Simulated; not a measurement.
Here is a calculation.

The input input.yaml:

```yaml
crystal:
  lattice:
    - [2.7094150211, 0.0, 0.0]
    - [-1.3547075106, 2.3464222377, 0.0]
    - [0.0, 0.0, 4.2983681]
  atoms:
    - { symbol: Rh, position: [0.6666666667, 0.3333333333, 0.0] }
    - { symbol: Ru, position: [0.0, 0.0, 0.5] }
hamiltonian:
  xc: lda
  pseudopotentials: { kind: paw }
kpoints:
  mp_grid: { grid: [11, 11, 6] }
scf:
  occupations: { method: fermi_dirac, width: 0.05 }
output:
  forces: true
  stress: true
  eigenvalues: true
relax:
  f_tol: 0.01
  max_steps: 40
  cell: { stress_tol: 0.05 }
```

Potentials or basis: built-in PAW.

Launch:

```console
$ dft run input.yaml --threads 2 --pin off --max-ram 5632MiB --backend cpu --events-out ev --progress --plain --runs-dir out
```

Question: Predict the relaxed cell.

Answer: a = 2.675 Å, b = 2.675 Å, c = 4.245 Å, α = 90.00°, β = 90.00°, γ = 120.00°.

Question: Estimate the space group after relaxing (to 0.05 Å).

Answer: P-6m2 (No. 187).

The path:
```
step  energy change (eV)  largest force (eV/Å)  volume (Å³)
   1              0.0000                0.0000        27.33
   2             -0.0396                0.0000        26.38
   3             -0.0399                0.0000        26.30
   4             -0.0396                0.0000        26.30
```

Caveat: the plane-wave basis is chosen anew once the cell has moved, so the energies of steps on either side of that aren't comparable; the PAW data sets come from PBE, with cores solved anew for the run's functional, which leaves a small shift of forces and pressure.

The LDA cell relaxation behind this (2 atoms in its input) took 5.6 s on 2 threads of Intel Xeon 6975P-C (Granite Rapids), with a peak memory of 0.39 GiB. The host was shared, so the time is rough. The program was a development build.
